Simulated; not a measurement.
The system is TaNbCN.

```xyz
4
Lattice="1.5825 0.9136 5.1918 -1.5825 0.9136 5.1918 0.0000 -1.8273 5.1918" Properties=species:S:1:pos:R:3 pbc="T T T"
Ta    0.0000    0.0000    3.9858
Nb    0.0000    0.0000   11.5639
N     0.0000    0.0000    7.8489
C     0.0000    0.0000   15.5398
```

The cell comes from a database or a generator and needn't be the stable form of this composition.

```yaml
Program: an electronic-structure code
Task: relaxation of cell and atoms
Functional: PBEsol
Dispersion: D3(BJ)
Potentials_or_basis: built-in PAW
Cutoff: "420 eV (not typed: the program's choice for these potentials)"
k_mesh: 10 × 10 × 10
Occupations: fermi-dirac, width 0.05 eV
Spin: no spin polarisation
```

At the start: volume 11.26 Å³/atom.

Task: How do energy, volume and symmetry change on relaxing?

Result: It ends after 10 steps and the volume is 10.59 Å³/atom (-5.9 %); space group R3m (No. 160, to 0.05 Å).

Step by step:
```
step  energy change (eV)  largest force (eV/Å)  volume (Å³)
   1              0.0000                0.1975        45.04
   2             -0.1138                0.1218        40.96
   3             -0.1636                0.0739        42.53
   4             -0.1647                0.0383        42.40
   5             -0.1647                0.0159        42.38
   6             -0.1647                0.0145        42.38
   7             -0.1647                0.0073        42.39
   8             -0.1601                0.0067        42.39
   9             -0.1602                0.0002        42.37
  10             -0.1601                0.0002        42.37
```

Final structure:
```
CELL_PARAMETERS angstrom
1.55292 0.89658 5.07141
-1.55292 0.89658 5.07141
0.00000 -1.79316 5.07141
ATOMIC_POSITIONS crystal
Ta 0.25503 0.25503 0.25503
Nb 0.74407 0.74407 0.74407
N 0.50223 0.50223 0.50223
C 0.99867 0.99867 0.99867
```

Caveat: the plane-wave basis is chosen anew once the cell has moved, so the energies of steps on either side of that aren't comparable; the pressure holds a Pulay correction of +0.4 GPa for the finite cutoff; pairwise dispersion overbinds metals, which lowers pressure and volume; the PAW data sets come from PBE, with cores solved anew for the run's functional, which leaves a small shift of forces and pressure.

Cost: the PBEsol+D3(BJ) cell relaxation behind this (4 atoms in its input) needed 32 s of wall time on 2 threads of Intel Xeon 6975P-C (Granite Rapids), with a peak memory of 0.5 GiB. Launch command: `dft run input.yaml --threads 2 --pin off --max-ram 5632MiB --backend cpu --events-out ev --progress --plain --runs-dir out`. The host was shared, and the program was a development build.
